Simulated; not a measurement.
# Migration of V in GaP, part 3 of 4

How high is the barrier in GaP when V trades places with a neighbouring Ga vacancy? Supercell of 16 sites; relaxed ends, then a climbing-image band.

DFT PBE, scalar-relativistic, plane waves, PAW.

**6. The output, continued: V after trading places with the vacancy, charge +0, atoms relaxed**

The log, continued:

```text
SCF iter   9: F=—  HF=-31657.844029 eV  |F-HF|=—  |Δ(HF+E_count)|=   3.13e-6  Δρ=3.58e-5 (↑2.24e-5 ↓3.58e-5)  dr2=2.63e-5  dr2_m=7.16e-7  M=0.278 μB ∫|m|=0.415 μB  β_m=0.92  ethr=8.12e-8  ⟨swp⟩=2.0  Hψ=1424  notcnv=0  defer=85
SCF iter  10: F=—  HF=-31657.844036 eV  |F-HF|=—  |Δ(HF+E_count)|=   6.77e-6  Δρ=2.31e-5 (↑2.11e-5 ↓2.31e-5)  dr2=1.07e-5  dr2_m=2.94e-7  M=0.276 μB ∫|m|=0.422 μB  β_m=0.96  ethr=2.01e-8  ⟨swp⟩=2.0  Hψ=1462  notcnv=0  defer=85
SCF iter  11: F=—  HF=-31657.844037 eV  |F-HF|=—  |Δ(HF+E_count)|=   8.34e-7  Δρ=1.13e-5 (↑1.13e-5 ↓8.61e-6)  dr2=1.99e-6  dr2_m=1.66e-7  M=0.275 μB ∫|m|=0.419 μB  β_m=0.98  ethr=8.19e-9  ⟨swp⟩=2.2  Hψ=1459  notcnv=0  defer=85
iter 12 did not close the SCF: its close was put off for a magnetic moment that had not settled (scf_convergence_deferred on its scf_iter line)
SCF iter  12: F=-31657.844036 eV  HF=-31657.844037 eV  |F-HF|=9.45e-7  |Δ(HF+E_count)|=   2.95e-7  Δρ=7.84e-6 (↑7.63e-6 ↓7.84e-6)  dr2=1.15e-6  dr2_m=3.25e-8  M=0.275 μB ∫|m|=0.420 μB  β_m=0.94  ethr=1.52e-9  ⟨swp⟩=17.9  Hψ=6948  notcnv=0
iter 13 did not close the SCF: its close was put off for a magnetic moment that had not settled (scf_convergence_deferred on its scf_iter line)
SCF iter  13: F=-31657.844037 eV  HF=-31657.844037 eV  |F-HF|=4.13e-7  |Δ(HF+E_count)|=   1.02e-8  Δρ=5.12e-6 (↑5.12e-6 ↓4.71e-6)  dr2=4.08e-7  dr2_m=2.31e-8  M=0.275 μB ∫|m|=0.421 μB  β_m=0.78  ethr=8.76e-10  ⟨swp⟩=7.9  Hψ=5270  notcnv=0
SCF iter  14: F=-31657.844037 eV  HF=-31657.844037 eV  |F-HF|=2.50e-7  |Δ(HF+E_count)|=   6.48e-8  Δρ=4.03e-6 (↑3.79e-6 ↓4.03e-6)  dr2=3.19e-7  dr2_m=1.31e-8  M=0.275 μB ∫|m|=0.421 μB  ethr=3.12e-10  ⟨swp⟩=7.3  Hψ=5205  notcnv=0
SCF 3 converged in 14 iterations: F = -31657.844037 eV  dr2 = 3.19e-7
relax step   3: F+E_penalty+E_count = -31657.84403707 eV  Δ(F+E_penalty+E_count) = -3.717e-2 eV  max|allowed force component| = 6.737e-1 eV/Å  Δτ_max = 0.1747 Å  (14 SCF iters, dr2 threshold 1.01e-5 eV, accepted)
[... 15 lines left out ...]
relax step   4: F+E_penalty+E_count = -31657.89750817 eV  Δ(F+E_penalty+E_count) = -5.347e-2 eV  max|allowed force component| = 5.604e-2 eV/Å  Δτ_max = 0.0841 Å  (11 SCF iters, dr2 threshold 1.00e-4 eV, accepted)
[... 13 lines left out ...]
relax step   5: F+E_penalty+E_count = -31657.89750857 eV  Δ(F+E_penalty+E_count) = -4.049e-7 eV  max|allowed force component| = 5.608e-2 eV/Å  Δτ_max = 0.0000 Å  (6 SCF iters, accepted)
[... 15 lines left out ...]
relax step   6: F+E_penalty+E_count = -31657.90110603 eV  Δ(F+E_penalty+E_count) = -3.597e-3 eV  max|allowed force component| = 2.430e-2 eV/Å  Δτ_max = 0.0148 Å  (10 SCF iters, accepted)
[... 13 lines left out ...]
relax step   7: F+E_penalty+E_count = -31657.90169941 eV  Δ(F+E_penalty+E_count) = -5.934e-4 eV  max|allowed force component| = 2.526e-2 eV/Å  Δτ_max = 0.0144 Å  (9 SCF iters, accepted)
SCF iter   1: F=—  HF=-31657.901813 eV  |F-HF|=—  |Δ(HF+E_count)|=         —  Δρ=7.35e-5 (↑6.30e-5 ↓7.35e-5)  dr2=4.99e-5  dr2_m=3.20e-6  M=0.250 μB ∫|m|=0.821 μB  β_m=0.65  ethr=1.31e-7  ⟨swp⟩=3.0  Hψ=1888  notcnv=0  defer=88
preconditioner: auto → Resta (q_TF=auto, 2.335 Å⁻¹)  ε∞=4.4  [insulator: Δε(μ)=0.067 eV  Ē_g=12.188 eV  σ=0.020 eV  W_gap=0.98  n_scr=64 (ndim 8)  ℏωp=22.5 eV  f_vac=0.012  D(μ)=0.58/eV (n_scr^D=0)  ε∞_Penn≈4.4]
spin=Collinear: Resta preconditioning applied to the charge; magnetization (m = ρ↑ − ρ↓) channel mixes plain (no charge-response kernel on spin).
SCF iter   2: F=—  HF=-31657.901776 eV  |F-HF|=—  |Δ(HF+E_count)|=   3.71e-5  Δρ=3.63e-5 (↑3.63e-5 ↓2.40e-5)  dr2=1.17e-5  dr2_m=6.62e-7  M=0.250 μB ∫|m|=0.821 μB  β_m=0.62  ethr=3.81e-8  ⟨swp⟩=2.0  Hψ=1576  notcnv=0  defer=88
SCF iter   3: F=—  HF=-31657.901787 eV  |F-HF|=—  |Δ(HF+E_count)|=   1.06e-5  Δρ=1.52e-5 (↑1.52e-5 ↓1.05e-5)  dr2=3.31e-6  dr2_m=2.05e-7  M=0.250 μB ∫|m|=0.820 μB  β_m=0.80  ethr=8.97e-9  ⟨swp⟩=2.1  Hψ=1476  notcnv=0  defer=88
SCF iter   4: F=—  HF=-31657.901789 eV  |F-HF|=—  |Δ(HF+E_count)|=   2.88e-6  Δρ=7.21e-6 (↑7.21e-6 ↓3.49e-6)  dr2=7.86e-7  dr2_m=1.68e-8  M=0.250 μB ∫|m|=0.820 μB  β_m=0.90  ethr=2.53e-9  ⟨swp⟩=2.7  Hψ=1147  notcnv=0  defer=88
SCF iter   5: F=—  HF=-31657.901789 eV  |F-HF|=—  |Δ(HF+E_count)|=   3.10e-8  Δρ=4.01e-6 (↑2.05e-6 ↓4.01e-6)  dr2=1.16e-7  dr2_m=4.58e-9  M=0.250 μB ∫|m|=0.819 μB  β_m=0.85  ethr=6.00e-10  ⟨swp⟩=3.0  Hψ=1587  notcnv=0  defer=88
SCF iter   6: F=—  HF=-31657.901789 eV  |F-HF|=—  |Δ(HF+E_count)|=   9.26e-8  Δρ=2.40e-6 (↑8.50e-7 ↓2.40e-6)  dr2=3.68e-8  dr2_m=2.75e-9  M=0.250 μB ∫|m|=0.819 μB  β_m=0.84  ethr=8.83e-11  ⟨swp⟩=2.2  Hψ=1465  notcnv=0  defer=88
SCF iter   7: F=—  HF=-31657.901789 eV  |F-HF|=—  |Δ(HF+E_count)|=   2.54e-8  Δρ=1.07e-6 (↑4.45e-7 ↓1.07e-6)  dr2=3.81e-9  dr2_m=1.39e-9  M=0.250 μB ∫|m|=0.819 μB  β_m=0.92  ethr=2.81e-11  ⟨swp⟩=2.7  Hψ=1505  notcnv=0  defer=88
SCF iter   8: F=-31657.901789 eV  HF=-31657.901789 eV  |F-HF|=1.08e-8  |Δ(HF+E_count)|=   3.83e-9  Δρ=8.08e-7 (↑4.91e-7 ↓8.08e-7)  dr2=1.14e-8  dr2_m=8.52e-11  M=0.250 μB ∫|m|=0.819 μB  ethr=2.91e-12  ⟨swp⟩=11.7  Hψ=5435  notcnv=0
SCF 8 converged in 8 iterations: F = -31657.901789 eV  dr2 = 1.14e-8
relax step   8: F+E_penalty+E_count = -31657.90178948 eV  Δ(F+E_penalty+E_count) = -9.008e-5 eV  max|allowed force component| = 4.841e-3 eV/Å  Δτ_max = 0.0029 Å  (8 SCF iters, accepted)
SCF converged after 8 iterations
Magnetization: 0.2500 μB (65.6250 up, 65.3750 down)
Absolute magnetization: 0.8179 μB (∫|ρ↑−ρ↓|, with the PAW one-centre terms)
Spin contamination: 0.1556 ħ² per cell (⟨S²⟩ above its minimum at these occupations)
Per-site moments (μB) at R_I (Å): [(-0.19099611677014927, 0.9247554659826962), (0.00023807058446211174, 0.973960177055716), (0.00023807058446238696, 0.9739601770557171), (0.00023807058446211415, 0.9739601770557165), (0.00023807058446246722, 0.9739601770557168), (-0.0008614240200713317, 0.9854582068317534), (-0.0006350511152031235, 0.9791942782655513), (0.07612410845732698, 0.9247554659826962), (0.07612410845732714, 0.9247554659826962), (0.043619710503075795, 0.973960177055716), (0.043619710503076045, 0.9739601770557168), (0.0092543570859917, 0.9749896954532263), (0.00925435708599168, 0.9749896954532266), (-0.0006530823608227301, 0.9791942782655513), (-0.0006530823608227598, 0.9791942782655516)]
Free energy (F): -31657.901789 eV
Harris-Foulkes:  -31657.901789 eV  (|F-HF|=1.08e-8)
Internal energy: -31657.901676 eV  (E = F + TS)
E sigma→0 (E₀):  -31657.901732 eV
Entropy (-TS):   -0.000114 eV (-0.008 meV/atom)
Fermi energy:    6.051014 eV
--- Per-component energies (eV) ---
  E_band       = -738.528066
  E_kinetic    = 1577.258951
  E_local      = -15903.639646  (includes V_loc(G=0)·N_el)
  E_nonlocal   = 2776.166492
  E_hartree    = 7264.242695
  E_xc         = -1027.647219
  E_vxc        = -986.930901  (∫ρ·V_xc dr)
  E_paw        = -17603.191346  (= ΣΔE_a)
  E_vpaw       = -2729.872822  (= ΣTr[D̂ρ^β])
  E_aug_tail   = -0.000296  (compensation charges beyond the density's cutoff)
  E_ewald      = -8741.091306
  E_smearing   = -0.000114  (= −TS)
  E_closure    = -0.000000  (closes the sum)
  Σ components = -31657.901789   (vs F -31657.901789, Δ=0.00e0)
--- Forces (eV/Å), atoms counted from 1 ---
  atom   1  V      0.00000000    -0.00000000    -0.00316852
  atom   2  Ga    -0.00086682     0.00266195    -0.00040801
  atom   3  Ga    -0.00266195     0.00086682    -0.00040801
  atom   4  Ga     0.00266195    -0.00086682    -0.00040801
  atom   5  Ga     0.00086682    -0.00266195    -0.00040801
  atom   6  Ga     0.00000000    -0.00000000    -0.00187137
  atom   7  Ga    -0.00000000    -0.00000000    -0.00092655
  atom   8  P     -0.00050204     0.00050204    -0.00090756
  atom   9  P      0.00050204    -0.00050204    -0.00090756
  atom  10  P     -0.00144404    -0.00144404    -0.00099720
  atom  11  P      0.00144404     0.00144404    -0.00099720
  atom  12  P     -0.00248293    -0.00248293     0.00483928
  atom  13  P      0.00248293     0.00248293     0.00483928
  atom  14  P     -0.00156454     0.00156454     0.00085044
  atom  15  P      0.00156454    -0.00156454     0.00085044
  max |Σ_I F_I| component: 2.86e-5 eV/Å
--- Band table (eV; the first three rows and the last of 10) ---
  k-point 0 ↑: bands = ["-58.2355", "-32.2784", "-32.0623", "-31.9562", "-8.6767", "-8.6756", "-8.6754", "-8.6168", "-8.6128", "-8.6019", "-8.5812", "-8.5799", "-8.5710", "-8.5683", "-8.5642", "-8.5588", "-8.5451", "-8.5426", "-8.5383", "-8.5367", "-8.5080", "-8.5032", "-8.4984", "-8.4984", "-8.4962", "-8.4832", "-8.4792", "-8.4735", "-8.4667", "-8.4612", "-8.4408", "-8.4351", "-8.3854", "-8.3751", "-5.9187", "-4.2202", "-4.1825", "-3.9570", "-3.8245", "-3.2849", "-3.2696", "-3.2331", "-0.5271", "-0.4878", "-0.4456", "-0.2087", "-0.1702", "1.4661", "2.6369", "3.5109", "3.5914", "3.7327", "3.7847", "3.8337", "4.0183", "4.1877", "4.2794", "4.3558", "4.6720", "5.0359", "5.0572", "5.2777", "5.5821", "5.7401", "5.9471", "6.1736", "6.2896", "6.8431", "7.4228", "7.5908", "7.6760", "7.6812", "7.9219", "8.0638", "8.2584", "8.4308", "8.5974", "8.9097", "8.9973", "9.3440", "10.3143"]
  k-point 1 ↑: bands = ["-58.2355", "-32.2784", "-32.0623", "-31.9562", "-8.6740", "-8.6698", "-8.6656", "-8.6121", "-8.6085", "-8.6040", "-8.5836", "-8.5804", "-8.5669", "-8.5632", "-8.5614", "-8.5572", "-8.5562", "-8.5443", "-8.5434", "-8.5285", "-8.5232", "-8.5016", "-8.5003", "-8.4922", "-8.4889", "-8.4872", "-8.4847", "-8.4719", "-8.4710", "-8.4606", "-8.4462", "-8.4422", "-8.3871", "-8.3760", "-5.4429", "-4.9577", "-3.9790", "-3.8975", "-3.8645", "-3.6586", "-3.5526", "-3.4043", "-0.0294", "0.0130", "0.0208", "0.2011", "1.2218", "2.1053", "2.6278", "2.8321", "2.8844", "3.0573", "3.1793", "3.4230", "3.8632", "3.9013", "3.9094", "4.1207", "4.1751", "4.4788", "4.6217", "4.6754", "5.2770", "5.4394", "5.5579", "5.6102", "6.4447", "6.6051", "7.1662", "7.7689", "8.0934", "8.1080", "8.4922", "8.5219", "8.6259", "8.9350", "9.8247", "10.5641", "10.6819", "10.7974", "10.8538"]
  k-point 2 ↑: bands = ["-58.2355", "-32.2784", "-32.0624", "-31.9562", "-8.6668", "-8.6650", "-8.6639", "-8.6198", "-8.6083", "-8.6019", "-8.5888", "-8.5856", "-8.5695", "-8.5630", "-8.5613", "-8.5571", "-8.5479", "-8.5452", "-8.5404", "-8.5392", "-8.5077", "-8.5071", "-8.4945", "-8.4943", "-8.4915", "-8.4810", "-8.4804", "-8.4760", "-8.4673", "-8.4621", "-8.4547", "-8.4464", "-8.3887", "-8.3771", "-5.1126", "-4.9576", "-4.3438", "-4.3081", "-4.1053", "-3.6784", "-3.2318", "-3.1775", "-0.2952", "0.2310", "0.6447", "0.7354", "1.4810", "2.1589", "2.4520", "2.5808", "2.7488", "2.8363", "2.9735", "3.2192", "3.4676", "3.6380", "4.0031", "4.0364", "4.3040", "4.3522", "4.5789", "4.5888", "4.8244", "5.0468", "5.3524", "5.8299", "6.4724", "6.9485", "7.0373", "7.4771", "7.8948", "8.4948", "8.8642", "9.1388", "9.2426", "9.5431", "10.2032", "10.6123", "10.6380", "11.0628", "11.0950"]
  k-point 4 ↓: bands = ["-58.4574", "-32.5162", "-32.2904", "-32.1485", "-8.6703", "-8.6670", "-8.6653", "-8.6073", "-8.6012", "-8.5951", "-8.5810", "-8.5805", "-8.5713", "-8.5645", "-8.5604", "-8.5555", "-8.5532", "-8.5488", "-8.5430", "-8.5301", "-8.5259", "-8.5016", "-8.4962", "-8.4921", "-8.4912", "-8.4828", "-8.4826", "-8.4772", "-8.4755", "-8.4625", "-8.4524", "-8.4384", "-8.3883", "-8.3770", "-5.0373", "-4.9910", "-4.3134", "-4.2802", "-3.9947", "-3.7124", "-3.1429", "-3.1358", "-0.0185", "0.0034", "0.8432", "0.8841", "1.6622", "1.7381", "2.6225", "2.7049", "2.7227", "2.8144", "2.9440", "3.2882", "3.3543", "3.3676", "3.8787", "4.1556", "4.1845", "4.5459", "4.6424", "4.6665", "4.8136", "4.8401", "5.4146", "6.0866", "6.1313", "6.7587", "7.0910", "7.6744", "7.9405", "8.6112", "8.6307", "9.4214", "9.4719", "10.1457", "10.2483", "10.3171", "10.7336", "11.0528", "11.1035"]
--- Relaxed structure (8 steps of the walk, 8 accepted, 0 SCFs on fresh bases) ---
  F+E_penalty+E_count = -31657.90178948 eV   max|allowed force component| = 4.841e-3 eV/Å
  atoms:
    - { symbol: V, position: [0.4932695949391108, 1.006730405060889, 0.506730405060889] }
    - { symbol: Ga, position: [0.9888542013955494, 0.4987167823646651, 0.4986328741642684] }
    - { symbol: Ga, position: [0.9888542013955494, 0.9986328741642685, -0.0012832176353349545] }
    - { symbol: Ga, position: [0.5137961420755169, 0.4987167823646649, 0.4986328741642686] }
    - { symbol: Ga, position: [0.5137961420755167, 0.9986328741642685, -0.00128321763533501] }
    - { symbol: Ga, position: [0.9984522728122087, 0.5015477271877911, 0.0015477271877911147] }
    - { symbol: Ga, position: [0.503192589942366, 0.49680741005763385, -0.0031925899423660975] }
    - { symbol: P, position: [0.8456723816954754, 0.8828068902182548, 0.382806890218255] }
    - { symbol: P, position: [0.3887138378680144, 0.8828068902182549, 0.3828068902182549] }
    - { symbol: P, position: [0.8844160979170648, 0.35427202852708733, 0.3768957756387828] }
    - { symbol: P, position: [0.8844160979170647, 0.8768957756387827, 0.8542720285270871] }
    - { symbol: P, position: [0.37286030325454406, 0.37848227214438307, 0.3757971213465286] }
    - { symbol: P, position: [0.3728603032545438, 0.8757971213465285, 0.878482272144383] }
    - { symbol: P, position: [0.8765922772154932, 0.37457708327126316, 0.8745770832712634] }
    - { symbol: P, position: [0.37425355624197976, 0.3745770832712634, 0.8745770832712632] }
--- Löwdin populations: 15 sites ---
  site symbol       q [e]    m [muB]
     0      V     12.2598    -0.2621
     1     Ga     12.9480    -0.0075
     2     Ga     12.9480    -0.0075
     3     Ga     12.9480    -0.0075
     4     Ga     12.9480    -0.0075
     5     Ga     12.9417    -0.0043
     6     Ga     12.9356    -0.0022
     7      P      5.1440     0.1777
     8      P      5.1440     0.1777
     9      P      5.0196     0.0818
    10      P      5.0196     0.0818
    11      P      5.1350     0.0193
    12      P      5.1350     0.0193
    13      P      5.0110    -0.0022
    14      P      5.0110    -0.0022
  spilling = 0.003450 (of n_electrons = 131.000000)
```

It took 36 s on 4 threads of Intel Xeon 6975P-C (Granite Rapids), shared host; peak memory 1.2 GiB.

Step by step:

```tsv
step	energy from step 1 (eV/cell)	largest force component (eV/Å)
1	0.0000	0.6993
2	-0.1812	0.4021
3	-0.2184	0.6737
4	-0.2718	0.0560
5	-0.2718	0.0561
6	-0.2754	0.0243
7	-0.2760	0.0253
8	-0.2761	0.0048
```

Step 1 is the start. Step 5 solves the same geometry again.

The largest move, 0.19 Å, is shared by several atoms, P9 among them.

The cell's moment is 0.25 μB; within the atoms' spheres the largest parts sit on V1 (-0.19), P9 (0.08), P8 (0.08).

The maps below use the cell's axes, with the origin moved to put the defect at the centre.

Density in a lattice plane of the grid's cell (edges 7.79 and 7.79 Å, at 0.503 of the third edge), which holds V and Ga.

Values in e/Å³, 12 rows by 12 columns:
```
 2.95  1.01  0.37  0.40  0.40  0.41  1.93  1.05  0.40  0.42  0.41  0.49
 0.23  0.21  0.23  0.44  0.53  0.37  0.20  0.19  0.24  0.46  0.53  0.38
 0.13  0.06  0.07  0.21  0.46  0.39  0.14  0.06  0.07  0.21  0.45  0.38
 0.23  0.05  0.03  0.07  0.23  0.40  0.19  0.05  0.03  0.07  0.26  0.40
 1.48  0.18  0.07  0.08  0.20  3.27  2.80  0.17  0.06  0.07  0.25  1.93
38.14  1.04  0.23  0.24  0.28  3.88 14.54  2.10  0.21  0.17  0.24  3.03
 2.17  1.04  0.38  0.49  0.58  0.59  2.94  1.87  0.39  0.43  0.40  0.41
 0.20  0.18  0.21  0.42  0.58  0.54  0.24  0.15  0.22  0.46  0.53  0.37
 0.14  0.05  0.06  0.16  0.41  0.44  0.19  0.06  0.07  0.20  0.43  0.37
 0.18  0.05  0.03  0.07  0.23  0.39  0.21  0.06  0.03  0.08  0.25  0.37
 0.95  0.15  0.05  0.07  0.24  1.91  1.44  0.18  0.06  0.07  0.28  1.85
38.43  0.76  0.20  0.17  0.22  3.30 38.63  1.12  0.24  0.16  0.28  4.77
```
Columns run along the first of these edges and rows up along the second, over one cell in 12 and 12 even steps from the bottom left corner. Atoms in the plane (fractional): V at (0.49, 0.51), Ga at (0.99, 0.50), Ga at (0.49, 1.00), Ga at (0.98, 1.00).

ELF in the same plane.

Ten even steps from ' ' (0.02) to '@' (0.83):
```
    ::--##%%%%%%%%++--..    ..--##%%%%%%%%++::  
::::::--##@@@@%%@@@@**--::::::--##@@@@%%@@@@**--
--::::--**@@@@%%%%@@%%**--::::--##@@@@%%%%@@@@**
++--::::==##@@@@@@@@@@##++::..::++##@@%%%%%%%%##
++::..  ::==##@@@@@@@@%%**::..  ..==##%%@@@@@@##
++::      ..==**%%%%%%##++::      ..--**%%@@%%##
==::..        ..::::::::....        ..--========
::::::........    --++++==..        ..::::::::::
  ::::----====::  ==%%%%%%##::  ::----::::::    
..  ::--++######==::##%%%%%%++..==****++==::..  
    ..--**%%%%@@@@**==**%%@@**::++%%@@%%%%++--..
::::::--**@@@@%%@@@@##--==**==::++@@@@@@@@@@**--
--::::--**%%@@%%##@@@@##::    ..++@@@@%%%%@@@@**
++--::::--**%%%%%%%%@@@@**::    ==%%@@@@%%%%%%##
++::..  ..::++##@@@@@@%%##==..  ..++##%%@@@@%%##
++::        ::++##%%%%##**--..    ..==**%%%%%%##
==::..      ..----========--..      ..--========
::::::..    ..::::::::::::::::..    ..::::::::::
  ::::--::::----::::      ::::--::::::--::::    
::  ::--++******==--..  ..  ::--********==--..  
```
Columns run along the first of these edges and rows up along the second, over one cell in 24 and 20 even steps from the bottom left corner. Atoms in the plane (fractional): V at (0.49, 0.51), Ga at (0.99, 0.50), Ga at (0.49, 1.00), Ga at (0.98, 1.00).

Both are smooth fields of the valence electrons: close to the nuclei they are not physical.

Spin density (up less down) in a lattice plane of the grid's cell (edges 7.79 and 7.79 Å, at 0.503 of the third edge), which holds V and Ga.

Ten even steps from '0' (-0.24 e/Å³) to '9' (0.04 e/Å³):
```
888888888888888888888888
888888888888888888888888
888888888888888888888888
888888888888888888888888
888888888888888888888888
888888888888888888888888
888888888888888888888888
888888888876788888888888
888888888852478888888888
888888888862037888888888
888888998886446888888888
888889999988777888888888
888888999998888888888888
888888999998888888888888
888888889998888888888888
888888888888888888888888
888888888888888888888888
888888888888888888888888
888888888888888888888888
888888888888888888888888
```
Columns run along the first of these edges and rows up along the second, over one cell in 24 and 20 even steps from the bottom left corner. Atoms in the plane (fractional): V at (0.49, 0.51), Ga at (0.99, 0.50), Ga at (0.49, 1.00), Ga at (0.98, 1.00).

The highest ELF values outside the cores: 0.92 on the P–Ga line, 0.9 Å from P; 0.92 beside P, off the lines to its neighbours, 1.0 Å from P; 0.91 on the P–V line, 0.9 Å from P.

(Continued in part 4 of 4.)
